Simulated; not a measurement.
# Mn2Ge (F-43m): equation of state

How stiff is Mn2Ge in PBEsol, and what volume does it want? The cell is scaled to several volumes.

All numbers are computed with an electronic-structure code; they aren't measurements. Logs are shortened: lines on timing, memory, paths and dates and some standing lists are left out, and cuts for length are marked.

### 1 Starting point

It takes space group F-43m (No. 216, cubic). Conventional cell: a = 5.462 Å, b = 5.462 Å, c = 5.462 Å, α = 90.00°, β = 90.00°, γ = 90.00°. Ge (site symmetry -43m) is surrounded by 4 Mn at 2.37 Å. Mn (site symmetry -43m) is surrounded by 4 Mn at 2.37 Å. Around Mn (site symmetry -43m) lie 4 Ge at 2.37 Å and 4 Mn at 2.37 Å.

The cell comes from a database or a generator and needn't be the stable form of this composition.

### 2 Single point, PBEsol, collinear spin, ferromagnetic start, 12.76 Å³/atom (volume scaled by 0.94)

input.yaml

```yaml
crystal:
  lattice:
    - [0.0, 2.6752094999, 2.6752094999]
    - [2.6752094999, 0.0, 2.6752094999]
    - [2.6752094999, 2.6752094999, 0.0]
  atoms:
    - { symbol: Ge, position: [0.75, 0.75, 0.75] }
    - { symbol: Mn, position: [0.25, 0.25, 0.25], spin: 4.0 }
    - { symbol: Mn, position: [0.0, 0.0, 0.0], spin: 4.0 }
hamiltonian:
  xc: pbesol
  pseudopotentials: { kind: paw }
magnetization:
  spin_polarized: true
kpoints:
  mp_grid: { grid: [8, 8, 8] }
scf:
  occupations: { method: fermi_dirac, width: 0.05 }
output:
  forces: true
  stress: true
  eigenvalues: true
```

Potentials or basis: built-in PAW.

The run is started by

```
$ dft run input.yaml --threads 2 --pin off --max-ram 5632MiB --backend cpu --events-out ev --progress --plain --runs-dir out
```

The log of the run:

```text
Warning: RAYON_NUM_THREADS=2 ignored (pool sized by the plan → 2); use --threads N
Engine: dft, aarch64-unknown-linux-gnu
Pseudopotentials: kind: paw
Pseudopotential: Ge, paw, valence charge 14, recommended cutoff 420 eV (normal), Ge.paw
Pseudopotential: Mn, paw, valence charge 15, recommended cutoff 420 eV (normal), Mn.paw
Functional definition: PBEsol
  exchange = pbesol_x
  correlation = pbesol_c
Crystal: 3 atoms, lattice volume = 38.292 Å³
Basis set: ecut = 420 eV, 725 PW (Γ), exchange–correlation on 54×54×54 points (8 copies of the dense FFT grid, shifted against one another)
Bands: 32, of which v1, the nominal top of the filled ones, is band 22 counted from 1 (21 counted from 0)
Symmetry: 24 space group operations
Space group: F-43m (ITA 216), of the structure as read, at distance tolerance 3.4e-5 Å
Magnetic group: BNS 216.74 (UNI 1576), of the structure as read, at distance tolerance 3.4e-5 Å
k-points: 29 of 512 (time reversal used)
Non-local potential: Ge, projectors of the file, l = 0: 2, l = 1: 2, l = 2: 3, l = 3: 1
Non-local potential: Mn, projectors of the file, l = 0: 3, l = 1: 2, l = 2: 3, l = 3: 1
PAW form: soft (Blöchl's): semilocal exchange-correlation on the pseudo side does not see the compensation charge
PAW frozen core: Ge, regenerated for the run's functional, and the local potential with it (the file was generated under x = pbe(κ = 0.804, μ = 0.2195149727645171), c = pbe(β = 0.06672455060314922))
PAW frozen core: Mn, regenerated for the run's functional, and the local potential with it (the file was generated under x = pbe(κ = 0.804, μ = 0.2195149727645171), c = pbe(β = 0.06672455060314922))
PAW one-centre angular grid: Ge, 590 points (default); XC on 64 Gauss nodes
PAW one-centre angular grid: Mn, 590 points (default); XC on 64 Gauss nodes
Initial density: superposition of atomic densities (chi_scale 0.1, normalization cell)
Starting moments: Σ|m| = 8 μB on 2 of 3 sites
Initial wavefunctions: pseudopotential atomic-orbital guess
Functional: x = pbesol(κ = 0.804, μ = 0.12345679012345678), c = pbesol(β = 0.046)
SCF iter   1: F=—  HF=-11994.604671 eV  |F-HF|=—  |Δ(HF+E_count)|=         —  Δρ=3.54e-1 (↑3.54e-1 ↓2.43e-1)  dr2=4.51e0  dr2_m=3.07e1  M=0.469 μB ∫|m|=0.648 μB  β_m=0.30  ethr=3.10e-3  ⟨swp⟩=5.2  Hψ=6446  notcnv=0  defer=13
Mixer restart at iter 1: flushing history
preconditioner: auto → Kerker (q_TF=auto, 2.792 Å⁻¹)  [metal: Δε(μ)=0.029 eV  Ē_g=16.309 eV  σ=0.050 eV  W_gap=0.14  n_scr=14 (ndim 8)  ℏωp=31.8 eV  f_vac=0.000  D(μ)=2.42/eV (n_scr^D=26)]
spin=Collinear: Kerker preconditioning applied to the charge; magnetization (m = ρ↑ − ρ↓) channel mixes plain (no charge-response kernel on spin).
SCF iter   2: F=—  HF=-11990.345938 eV  |F-HF|=—  |Δ(HF+E_count)|=    4.26e0  Δρ=2.15e-1 (↑2.15e-1 ↓1.95e-1)  dr2=6.45e-1  dr2_m=1.46e1  M=0.570 μB ∫|m|=0.710 μB  β_m=0.59  ethr=3.10e-3  ⟨swp⟩=2.7  Hψ=3327  notcnv=0  defer=161
SCF iter   3: F=—  HF=-11991.051072 eV  |F-HF|=—  |Δ(HF+E_count)|=   7.05e-1  Δρ=6.25e-2 (↑6.25e-2 ↓3.66e-2)  dr2=3.10e-1  dr2_m=7.87e-1  M=0.181 μB ∫|m|=0.373 μB  β_m=0.61  ethr=1.46e-3  ⟨swp⟩=3.1  Hψ=3796  notcnv=0  defer=161
SCF iter   4: F=—  HF=-11990.833938 eV  |F-HF|=—  |Δ(HF+E_count)|=   2.17e-1  Δρ=2.22e-2 (↑1.73e-2 ↓2.22e-2)  dr2=3.07e-1  dr2_m=9.70e-2  M=0.026 μB ∫|m|=0.726 μB  β_m=0.80  ethr=7.05e-4  ⟨swp⟩=3.4  Hψ=3945  notcnv=0  defer=164
SCF iter   5: F=—  HF=-11990.739138 eV  |F-HF|=—  |Δ(HF+E_count)|=   9.48e-2  Δρ=2.19e-2 (↑1.07e-2 ↓2.19e-2)  dr2=4.74e-2  dr2_m=9.03e-2  M=-0.028 μB ∫|m|=1.193 μB  β_m=0.90  ethr=6.97e-4  ⟨swp⟩=2.5  Hψ=2831  notcnv=0  defer=141
SCF iter   6: F=—  HF=-11990.793378 eV  |F-HF|=—  |Δ(HF+E_count)|=   5.42e-2  Δρ=2.26e-2 (↑2.26e-2 ↓7.70e-3)  dr2=8.46e-2  dr2_m=7.41e-2  M=0.002 μB ∫|m|=1.526 μB  β_m=0.95  ethr=1.08e-4  ⟨swp⟩=3.0  Hψ=4009  notcnv=0  defer=142
SCF iter   7: F=—  HF=-11990.827620 eV  |F-HF|=—  |Δ(HF+E_count)|=   3.42e-2  Δρ=3.34e-2 (↑1.74e-2 ↓3.34e-2)  dr2=1.85e-1  dr2_m=1.98e-1  M=0.015 μB ∫|m|=2.077 μB  β_m=0.67  ethr=1.08e-4  ⟨swp⟩=3.0  Hψ=4003  notcnv=0  defer=132  recentre
SCF iter   8: F=-11990.746716 eV  HF=-11990.793678 eV  |F-HF|=4.70e-2  |Δ(HF+E_count)|=   3.39e-2  Δρ=1.06e-2 (↑1.06e-2 ↓2.59e-3)  dr2=3.69e-2  dr2_m=9.01e-3  M=0.011 μB ∫|m|=2.233 μB  β_m=0.71  ethr=1.08e-4  ⟨swp⟩=2.9  Hψ=4067  notcnv=0  defer=128
SCF iter   9: F=-11990.771015 eV  HF=-11990.788420 eV  |F-HF|=1.74e-2  |Δ(HF+E_count)|=   5.26e-3  Δρ=1.75e-2 (↑1.65e-2 ↓1.75e-2)  dr2=1.16e-2  dr2_m=9.76e-2  M=0.010 μB ∫|m|=2.853 μB  β_m=0.62  ethr=8.38e-5  ⟨swp⟩=2.4  Hψ=3328  notcnv=0  defer=128  recentre
SCF iter  10: F=-11990.779589 eV  HF=-11990.782743 eV  |F-HF|=3.15e-3  |Δ(HF+E_count)|=   5.68e-3  Δρ=5.38e-3 (↑5.38e-3 ↓3.10e-3)  dr2=1.88e-3  dr2_m=6.17e-3  M=0.011 μB ∫|m|=2.232 μB  β_m=0.81  ethr=2.63e-5  ⟨swp⟩=2.1  Hψ=3612  notcnv=0  defer=128
SCF iter  11: F=-11990.781885 eV  HF=-11990.782054 eV  |F-HF|=1.69e-4  |Δ(HF+E_count)|=   6.88e-4  Δρ=1.69e-3 (↑1.69e-3 ↓1.32e-3)  dr2=9.81e-5  dr2_m=7.83e-4  M=0.011 μB ∫|m|=2.337 μB  β_m=0.91  ethr=4.27e-6  ⟨swp⟩=2.1  Hψ=3159  notcnv=0  defer=128
SCF iter  12: F=-11990.781993 eV  HF=-11990.781997 eV  |F-HF|=3.46e-6  |Δ(HF+E_count)|=   5.73e-5  Δρ=2.39e-4 (↑2.19e-4 ↓2.39e-4)  dr2=9.14e-6  dr2_m=1.69e-5  M=0.011 μB ∫|m|=2.386 μB  β_m=0.95  ethr=2.23e-7  ⟨swp⟩=2.0  Hψ=2996  notcnv=0  defer=128
SCF iter  13: F=-11990.781993 eV  HF=-11990.781995 eV  |F-HF|=2.97e-6  |Δ(HF+E_count)|=   1.41e-6  Δρ=2.05e-4 (↑1.35e-4 ↓2.05e-4)  dr2=4.25e-6  dr2_m=9.51e-6  M=0.011 μB ∫|m|=2.375 μB  β_m=0.98  ethr=2.08e-8  ⟨swp⟩=2.3  Hψ=2718  notcnv=0  defer=128
SCF iter  14: F=-11990.781994 eV  HF=-11990.781996 eV  |F-HF|=1.74e-6  |Δ(HF+E_count)|=   3.44e-7  Δρ=1.22e-4 (↑6.24e-5 ↓1.22e-4)  dr2=1.87e-6  dr2_m=2.85e-6  M=0.011 μB ∫|m|=2.378 μB  β_m=0.89  ethr=9.65e-9  ⟨swp⟩=1.7  Hψ=2030  notcnv=0  defer=128
SCF iter  15: F=-11990.781995 eV  HF=-11990.781996 eV  |F-HF|=1.15e-7  |Δ(HF+E_count)|=   2.35e-7  Δρ=3.01e-5 (↑2.13e-5 ↓3.01e-5)  dr2=1.15e-7  dr2_m=2.09e-7  M=0.011 μB ∫|m|=2.380 μB  β_m=0.94  ethr=4.26e-9  ⟨swp⟩=1.5  Hψ=2105  notcnv=0  defer=128
SCF iter  16: F=-11990.781996 eV  HF=-11990.781996 eV  |F-HF|=1.09e-8  |Δ(HF+E_count)|=   1.35e-8  Δρ=5.02e-6 (↑5.02e-6 ↓2.37e-6)  dr2=2.07e-8  dr2_m=6.92e-10  M=0.011 μB ∫|m|=2.381 μB  β_m=0.97  ethr=2.61e-10  ⟨swp⟩=2.0  Hψ=2640  notcnv=0  defer=128
SCF iter  17: F=-11990.781996 eV  HF=-11990.781996 eV  |F-HF|=5.78e-9  |Δ(HF+E_count)|=   2.05e-9  Δρ=2.79e-6 (↑1.62e-6 ↓2.79e-6)  dr2=7.93e-9  dr2_m=1.26e-10  M=0.011 μB ∫|m|=2.381 μB  β_m=0.99  ethr=4.70e-11  ⟨swp⟩=1.8  Hψ=2193  notcnv=0  defer=128
SCF iter  18: F=-11990.781996 eV  HF=-11990.781996 eV  |F-HF|=8.41e-9  |Δ(HF+E_count)|=  1.87e-10  Δρ=2.34e-6 (↑2.34e-6 ↓2.29e-6)  dr2=9.10e-9  dr2_m=3.52e-12  M=0.011 μB ∫|m|=2.381 μB  ethr=1.80e-11  ⟨swp⟩=7.1  Hψ=6814  notcnv=0
SCF 1 converged in 18 iterations: F = -11990.781996 eV  dr2 = 9.10e-9
at 1 of the mixer's solves, the last at iteration 7, it left a direction of its history that read negative out of its fit and stepped the other way along it
WARN: the starting moments were not kept: 1 of 2 ended reversed and 1 kept their direction, counting a site from 0.1 μB. The largest reversed, site 1 (counted from 0, in the order of the report's site_moments_mub), started with +4.0 μB and closes at -1.1e0 μB in its sphere. The net magnetisation is 1.1e-2 μB in size, at most 0.1 of the 8 μB that the starting moments add up to as vectors. The SCF closed on another magnetic arrangement than the starting moments describe; that does not show which of the two is lower. To try another start: change the starting moments (crystal.atoms[].spin, magnetization.per_species, magnetization.initial_magnetization, or on a non-collinear deck that types none of these the spinor_matrix: blocks that start its atoms; where the total moment is fixed, keep their sum and leave initial_magnetization as it is; typed ones take the place of any that the run laid by itself, positive ones on a crystal's lanthanoids without a Hubbard term where scf.initial_density.shell_occupations: [] is typed); see also scf.mixing.spin_hold.
SCF converged after 18 iterations
Magnetization: 0.0111 μB (22.0056 up, 21.9944 down)
Absolute magnetization: 2.3822 μB (∫|ρ↑−ρ↓|, with the PAW one-centre terms)
Spin contamination: 0.6072 ħ² per cell (⟨S²⟩ above its minimum at these occupations)
Per-site moments (μB) at R_I (Å): [(0.02157572027196798, 0.9556797472855311), (-1.0748963704107632, 0.9556797472855311), (1.0260473374467838, 0.9556797472855311)]
Free energy (F): -11990.781996 eV
Harris-Foulkes:  -11990.781996 eV  (|F-HF|=8.41e-9)
Internal energy: -11990.775030 eV  (E = F + TS)
E sigma→0 (E₀):  -11990.778513 eV
Entropy (-TS):   -0.006965 eV (-2.322 meV/atom)
Fermi energy:    16.564245 eV
--- Per-component energies (eV) ---
  E_band       = -456.012798
  E_kinetic    = 736.170342
  E_local      = -5705.771052  (includes V_loc(G=0)·N_el)
  E_nonlocal   = 902.273485
  E_hartree    = 2440.150876
  E_xc         = -307.006052
  E_vxc        = -363.337251  (∫ρ·V_xc dr)
  E_paw        = -4517.525249  (= ΣΔE_a)
  E_vpaw       = -905.650130  (= ΣTr[D̂ρ^β])
  E_aug_tail   = 0.000324  (compensation charges beyond the density's cutoff)
  E_ewald      = -5540.324940
  E_core_change = 1.257237  (= ΣΔE_core)
  E_smearing   = -0.006965  (= −TS)
  E_closure    = 0.000000  (closes the sum)
  Σ components = -11990.781996   (vs F -11990.781996, Δ=0.00e0)
--- Forces (eV/Å), atoms counted from 1 ---
  atom   1  Ge     0.00000000    -0.00000000     0.00000000
  atom   2  Mn    -0.00000000     0.00000000    -0.00000000
  atom   3  Mn    -0.00000000     0.00000000     0.00000000
  max |Σ_I F_I| component: 1.20e-16 eV/Å
--- Stress (GPa, compression-positive) ---
        8.689422      -0.000000      -0.000000
        0.000000       8.689422      -0.000000
       -0.000000      -0.000000       8.689422
  P = ⅓ Tr σ = 8.6894 GPa (86.894 kbar)
--- Band table (eV; the first three rows and the last of 58) ---
  k-point 0 ↑: bands = ["-62.6681", "-61.7372", "-31.6246", "-31.6246", "-31.6246", "-30.6262", "-30.6262", "-30.6262", "-7.4027", "-7.4027", "-7.4027", "-7.3908", "-7.3908", "4.9829", "13.4053", "13.4053", "13.4053", "13.9633", "13.9633", "15.7045", "15.7045", "15.7045", "17.7928", "17.7928", "21.7550", "21.7550", "21.7550", "22.5464", "25.8373", "25.8373", "25.8373", "28.0568"]
  k-point 1 ↑: bands = ["-62.6666", "-61.7388", "-31.6274", "-31.6274", "-31.6249", "-30.6274", "-30.6234", "-30.6234", "-7.4033", "-7.4023", "-7.4023", "-7.3896", "-7.3896", "5.2127", "13.2149", "13.2149", "13.2219", "14.2231", "14.2231", "15.3541", "15.6698", "15.6698", "17.7787", "17.7787", "20.5930", "21.7249", "21.7249", "23.3915", "25.4025", "25.7145", "25.7145", "28.0982"]
  k-point 2 ↑: bands = ["-62.6628", "-61.7425", "-31.6342", "-31.6342", "-31.6259", "-30.6301", "-30.6168", "-30.6168", "-7.4048", "-7.4012", "-7.4012", "-7.3866", "-7.3866", "5.8607", "12.5131", "12.9937", "12.9937", "14.5145", "14.5145", "14.7849", "15.7346", "15.7346", "17.7174", "17.7174", "19.3435", "21.6245", "21.6245", "22.7340", "25.0064", "25.0064", "26.7824", "28.6065"]
  k-point 28 ↓: bands = ["-62.9629", "-61.5300", "-31.9093", "-31.9079", "-31.8542", "-30.4880", "-30.4332", "-30.4301", "-7.3956", "-7.3938", "-7.3911", "-7.3813", "-7.3790", "7.8120", "11.9329", "12.5504", "13.1855", "14.4362", "14.7852", "15.0308", "15.0667", "16.2111", "16.7042", "17.0057", "17.5469", "17.8421", "18.3352", "25.1862", "25.4947", "26.3106", "27.5216", "32.3394"]
```

Wall time 11 s (2 threads of Arm Neoverse V1, shared host); peak memory 0.38 GiB.

What came out:

```yaml
Free_energy: -11990.7820 eV
Pressure: 8.7 GPa
Band_gap_on_the_k_mesh: none (metal or under the smearing width)
Net_moment: 0.01 μB per cell
Absolute_moment: 2.38 μB per cell
Site_moments: Ge +0.02; Mn -1.07, +1.03 μB
```

Caveat: the PAW data sets come from PBE, with cores solved anew for the run's functional, which leaves a small shift of forces and pressure; the starting moments weren't kept.

### 3 Single point, PBEsol, collinear spin, ferromagnetic start, 13.04 Å³/atom (volume scaled by 0.96)

Edit input.yaml of step 2 so:

```diff
@@ -2,5 +2,5 @@
   lattice:
-    - [0.0, 2.6752094999, 2.6752094999]
-    - [2.6752094999, 0.0, 2.6752094999]
-    - [2.6752094999, 2.6752094999, 0.0]
+    - [0.0, 2.6940496241, 2.6940496241]
+    - [2.6940496241, 0.0, 2.6940496241]
+    - [2.6940496241, 2.6940496241, 0.0]
   atoms:
```

Potentials or basis: built-in PAW.

The run is started by

```
$ dft run input.yaml --threads 2 --pin off --max-ram 5632MiB --backend cpu --events-out ev --progress --plain --runs-dir out
```

Run time: 11 s. Hardware: 2 threads of Arm Neoverse V1, shared host; peak memory 0.38 GiB.

It converged, with:

```
Free energy            : -11990.8172 eV
Pressure               : 5.3 GPa
Band gap on the k mesh : none (metal or under the smearing width)
Net moment             : 0.01 μB per cell
Absolute moment        : 2.77 μB per cell
Site moments           : Ge +0.02; Mn -1.25, +1.19 μB
```

Caveat: the PAW data sets come from PBE, with cores solved anew for the run's functional, which leaves a small shift of forces and pressure; the starting moments weren't kept.

### 4 Single point, PBEsol, collinear spin, ferromagnetic start, 13.31 Å³/atom (volume scaled by 0.98)

Edit input.yaml of step 3 so:

```diff
@@ -2,5 +2,5 @@
   lattice:
-    - [0.0, 2.6940496241, 2.6940496241]
-    - [2.6940496241, 0.0, 2.6940496241]
-    - [2.6940496241, 2.6940496241, 0.0]
+    - [0.0, 2.7126298638, 2.7126298638]
+    - [2.7126298638, 0.0, 2.7126298638]
+    - [2.7126298638, 2.7126298638, 0.0]
   atoms:
```

The run is started by

```
$ dft run input.yaml --threads 2 --pin off --max-ram 5632MiB --backend cpu --events-out ev --progress --plain --runs-dir out
```

Wall time 11 s (2 threads of Arm Neoverse V1, shared host); peak memory 0.38 GiB.

Results (log left out):

```
Free energy            : -11990.8367 eV
Pressure               : 2.5 GPa
Band gap on the k mesh : none (metal or under the smearing width)
Net moment             : 0.00 μB per cell
Absolute moment        : 3.15 μB per cell
Site moments           : Ge +0.03; Mn -1.43, +1.36 μB
```

Caveat: the PAW data sets come from PBE, with cores solved anew for the run's functional, which leaves a small shift of forces and pressure; the starting moments weren't kept.

### 5 Single point, PBEsol, collinear spin, ferromagnetic start, 13.58 Å³/atom

Edit input.yaml of step 4 so:

```diff
@@ -2,5 +2,5 @@
   lattice:
-    - [0.0, 2.7126298638, 2.7126298638]
-    - [2.7126298638, 0.0, 2.7126298638]
-    - [2.7126298638, 2.7126298638, 0.0]
+    - [0.0, 2.730959, 2.730959]
+    - [2.730959, 0.0, 2.730959]
+    - [2.730959, 2.730959, 0.0]
   atoms:
@@ -22 +22,5 @@
   eigenvalues: true
+  write_density: true
+  write_potential: true
+  elf: true
+  volumetric_format: npy
```

The run is started by

```
$ dft run input.yaml --threads 2 --pin off --max-ram 5632MiB --backend cpu --events-out ev --progress --plain --runs-dir out
```

It took 13 s on 2 threads of Arm Neoverse V1, shared host; peak memory 0.39 GiB.

Results (log left out):

```yaml
Free_energy: -11990.8428 eV
Pressure: 0.0 GPa
Band_gap_on_the_k_mesh: none (metal or under the smearing width)
Net_moment: 0.00 μB per cell
Absolute_moment: 3.50 μB per cell
Site_moments: Ge +0.03; Mn -1.60, +1.51 μB
```

Caveat: the PAW data sets come from PBE, with cores solved anew for the run's functional, which leaves a small shift of forces and pressure; the starting moments weren't kept.

### 6 Single point, PBEsol, collinear spin, ferromagnetic start, 13.85 Å³/atom (volume scaled by 1.02)

Edit input.yaml of step 5 so:

```diff
@@ -2,5 +2,5 @@
   lattice:
-    - [0.0, 2.730959, 2.730959]
-    - [2.730959, 0.0, 2.730959]
-    - [2.730959, 2.730959, 0.0]
+    - [0.0, 2.7490453483, 2.7490453483]
+    - [2.7490453483, 0.0, 2.7490453483]
+    - [2.7490453483, 2.7490453483, 0.0]
   atoms:
@@ -22,5 +22 @@
   eigenvalues: true
-  write_density: true
-  write_potential: true
-  elf: true
-  volumetric_format: npy
```

Potentials or basis: built-in PAW.

The run is started by

```
$ dft run input.yaml --threads 2 --pin off --max-ram 5632MiB --backend cpu --events-out ev --progress --plain --runs-dir out
```

It took 12 s on 2 threads of Arm Neoverse V1, shared host; peak memory 0.39 GiB.

The run converged. Its results:

- Free energy: -11990.8372 eV
- Pressure: -2.1 GPa
- Band gap on the k mesh: none (metal or under the smearing width)
- Net moment: 0.00 μB per cell
- Absolute moment: 3.82 μB per cell
- Site moments: Ge +0.03; Mn -1.75, +1.66 μB

Caveat: the PAW data sets come from PBE, with cores solved anew for the run's functional, which leaves a small shift of forces and pressure; the starting moments weren't kept.

### 7 Single point, PBEsol, collinear spin, ferromagnetic start, 14.12 Å³/atom (volume scaled by 1.04)

Edit input.yaml of step 6 so:

```diff
@@ -2,5 +2,5 @@
   lattice:
-    - [0.0, 2.7490453483, 2.7490453483]
-    - [2.7490453483, 0.0, 2.7490453483]
-    - [2.7490453483, 2.7490453483, 0.0]
+    - [0.0, 2.7668967923, 2.7668967923]
+    - [2.7668967923, 0.0, 2.7668967923]
+    - [2.7668967923, 2.7668967923, 0.0]
   atoms:
```

The run is started by

```
$ dft run input.yaml --threads 2 --pin off --max-ram 5632MiB --backend cpu --events-out ev --progress --plain --runs-dir out
```

Wall time 11 s (2 threads of Arm Neoverse V1, shared host); peak memory 0.39 GiB.

The run converged. Its results:

```
Free energy            : -11990.8216 eV
Pressure               : -3.9 GPa
Band gap on the k mesh : none (metal or under the smearing width)
Net moment             : 0.00 μB per cell
Absolute moment        : 4.13 μB per cell
Site moments           : Ge +0.03; Mn -1.90, +1.80 μB
```

Caveat: the PAW data sets come from PBE, with cores solved anew for the run's functional, which leaves a small shift of forces and pressure; the starting moments weren't kept.

[end of part 1 of 2]
